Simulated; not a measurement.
# GaSiP (triplet): from a generated start to a stationary point

Where does this start of GaSiP (triplet) end when it is relaxed?

Computed with an electronic-structure code, Gaussian basis. Level: UKS PBE0/def2-TZVP.

### 1 The system as given

3 atoms, charge 0, spin multiplicity 3.

Atoms are counted from 1 here; the program's logs count them from 0.

Bond lengths: Ga1–Si2 2.572 Å, Si2–P3 2.144 Å. Angles: Ga1–Si2–P3 180.0°.

Geometry (Å):

```
Ga    0.0000    0.0000   -2.4294
Si    0.0000    0.0000    0.1427
P     0.0000    0.0000    2.2868
```

The start was built by rule and, where that kept it together, relaxed with GFN2-xTB. Sticks and bond lists go by distance. No spin-orbit coupling is included. 

### 2 The run

Input file in.yaml:

```yaml
crystal:
  periodic: [false, false, false]
  atoms:
    - {symbol: Ga, position_ang: [0.000000, 0.000000, -2.429431]}
    - {symbol: Si, position_ang: [0.000000, 0.000000, 0.142680]}
    - {symbol: P, position_ang: [0.000000, 0.000000, 2.286750]}
basis:
  gaussian: {orbitals: def2-TZVP}
magnetization: {spin_polarized: true, initial_magnetization: 2}
hamiltonian: {xc: pbe0}
relax: {f_tol: 0.004, max_steps: 80}
```

Started as:

```sh
$ dft run in.yaml --threads 1 --pin off --events-out ev --progress --plain --max-ram 2176MiB
```

The log of the run:

```text
Functional definition: PBE0
  name "PBE0"
  cite "Adamo & Barone, J. Chem. Phys. 110, 6158 (1999) doi:10.1063/1.478522"
  cite "Perdew, Burke & Ernzerhof, Phys. Rev. Lett. 77, 3865 (1996) doi:10.1103/PhysRevLett.77.3865"
  parent pbe
  parameter a = 0.25
  parameter kappa = 0.804
  parameter beta = 0.06672455060314922
  exchange = (1 - a)*pbe_x(kappa = kappa, mu = beta*pi^2/3) + a*exact_x
  correlation = pbe_c(beta = beta)
963 factors; their error is unknown
mean field evaluation 1: about -69521.7789 eV, gradient 2.5e1 eV
mean field evaluation 2: about -69414.3601 eV, gradient 9.5e1 eV
mean field evaluation 4: about -69526.4450 eV, gradient 8.6e0 eV
mean field evaluation 8: about -69527.3103 eV, gradient 2.1e-1 eV
mean field evaluation 16: about -69527.5492 eV, gradient 2.7e-2 eV
mean field evaluation 32: about -69528.2235 eV, gradient 1.6e-2 eV
mean field evaluation 64: about -69527.5762 eV, gradient 5.3e-1 eV
mean field -69528.22347924 eV, -2555.1150849394 hartree, gradient 1.6e-5 eV, S^2 2.017739; 10 other end points of the search recorded, 0 dependent functions left out
the calculation of the forces begins
reference -69528.22350300 eV, -2555.1150858125 hartree; 31, 29 occupied and 91, 93 virtual orbitals, 963 factors
relax step   1: F+E_penalty+E_count = -69528.22347924 eV  Δ(F+E_penalty+E_count) = +0.000e0 eV  max|allowed force component| = 6.498e-1 eV/Å  Δτ_max = 0.0000 Å  (367 SCF iters, accepted)
these checks for a lower state are left out or cut short: starts, cluster_reference, orbital_swaps, neighbouring_geometries, increment
963 factors; their error is unknown
mean field evaluation 96: about -69528.2369 eV, gradient 1.7e-5 eV
mean field -69528.23694758 eV, -2555.1155798919 hartree, gradient 1.7e-5 eV, S^2 2.015657; 0 other end points of the search recorded, 0 dependent functions left out
the calculation of the forces begins
reference -69528.23697133 eV, -2555.1155807648 hartree; 31, 29 occupied and 91, 93 virtual orbitals, 963 factors
relax step   2: F+E_penalty+E_count = -69528.23694758 eV  Δ(F+E_penalty+E_count) = -1.347e-2 eV  max|allowed force component| = 7.996e-2 eV/Å  Δτ_max = 0.0276 Å  (59 SCF iters, accepted)
these checks for a lower state are left out or cut short: starts, cluster_reference, orbital_swaps, neighbouring_geometries, increment
963 factors; their error is unknown
mean field -69528.23714535 eV, -2555.1155871600 hartree, gradient 3.5e-5 eV, S^2 2.015462; 0 other end points of the search recorded, 0 dependent functions left out
the calculation of the forces begins
reference -69528.23716910 eV, -2555.1155880327 hartree; 31, 29 occupied and 91, 93 virtual orbitals, 963 factors
relax step   3: F+E_penalty+E_count = -69528.23714535 eV  Δ(F+E_penalty+E_count) = -1.978e-4 eV  max|allowed force component| = 6.854e-3 eV/Å  Δτ_max = 0.0041 Å  (52 SCF iters, accepted)
these checks for a lower state are left out or cut short: starts, cluster_reference, orbital_swaps, neighbouring_geometries, increment
963 factors; their error is unknown
mean field -69528.23714624 eV, -2555.1155871926 hartree, gradient 2.7e-5 eV, S^2 2.015484; 0 other end points of the search recorded, 0 dependent functions left out
the calculation of the forces begins
reference -69528.23716999 eV, -2555.1155880653 hartree; 31, 29 occupied and 91, 93 virtual orbitals, 963 factors
relax step   4: F+E_penalty+E_count = -69528.23714624 eV  Δ(F+E_penalty+E_count) = -8.871e-7 eV  max|allowed force component| = 2.838e-3 eV/Å  Δτ_max = 0.0004 Å  (41 SCF iters, accepted)
963 factors; their error is unknown
mean field evaluation 128: about -69527.6587 eV, gradient 6.5e-3 eV
mean field evaluation 160: about -69527.9538 eV, gradient 4.2e-1 eV
mean field -69528.23714624 eV, -2555.1155871926 hartree, gradient 2.7e-5 eV, S^2 2.015484; 11 other end points of the search recorded, 0 dependent functions left out
the calculation of the forces begins
reference -69528.23716999 eV, -2555.1155880653 hartree; 31, 29 occupied and 91, 93 virtual orbitals, 963 factors
Total energy: -69528.23716999 eV, -2555.1155880653 hartree
Atom 0 at     0.000000     0.000000    -2.404623 Å, force     0.000000     0.000000     0.000941 eV/Å
Atom 1 at    -0.000000    -0.000000     0.149152 Å, force     0.000000    -0.000000     0.001897 eV/Å
Atom 2 at     0.000000     0.000000     2.255470 Å, force    -0.000000     0.000000    -0.002838 eV/Å
Dipole moment:    -0.000000     0.000000    -0.534783 e Å
```

Wall time 2.5 min (1 thread of Intel Xeon Platinum 8259CL at 2.50GHz, shared host); peak memory 0.48 GiB.

Along the way:

| step | energy from step 1 (eV) | largest force component (eV/Å) |
| --- | --- | --- |
| 1 | 0.0000 | 0.6498 |
| 2 | -0.0135 | 0.0800 |
| 3 | -0.0137 | 0.0069 |
| 4 | -0.0137 | 0.0028 |

Distances of close pairs at the start and the end, largest changes first:

| bond | before (Å) | after (Å) | change (Å) |
| --- | --- | --- | --- |
| Si2–P3 | 2.144 | 2.106 | -0.038 |
| Ga1–Si2 | 2.572 | 2.554 | -0.018 |

Mulliken charges at the end point, from the report:

| atom | value (e) |
| --- | --- |
| Ga1 | 0.19 |
| Si2 | -0.02 |
| P3 | -0.18 |

At the end: Bond lengths: Ga1–Si2 2.554 Å, Si2–P3 2.106 Å. Angles: Ga1–Si2–P3 180.0°.

### 3 Outcome

```
                  quantity           value
                     steps               4
             energy gained        0.014 eV
shift from the start (rms)         0.023 Å
              total energy  -69528.2372 eV
             dipole moment          2.57 D
                      ⟨S²⟩           2.015
```

What this shows: The bonds of the start are those of the end. Si2–P3 went from 2.144 to 2.106 Å. No vibrations were run, so this is a stationary point, not a proven minimum, and this spin need not be the ground state's.
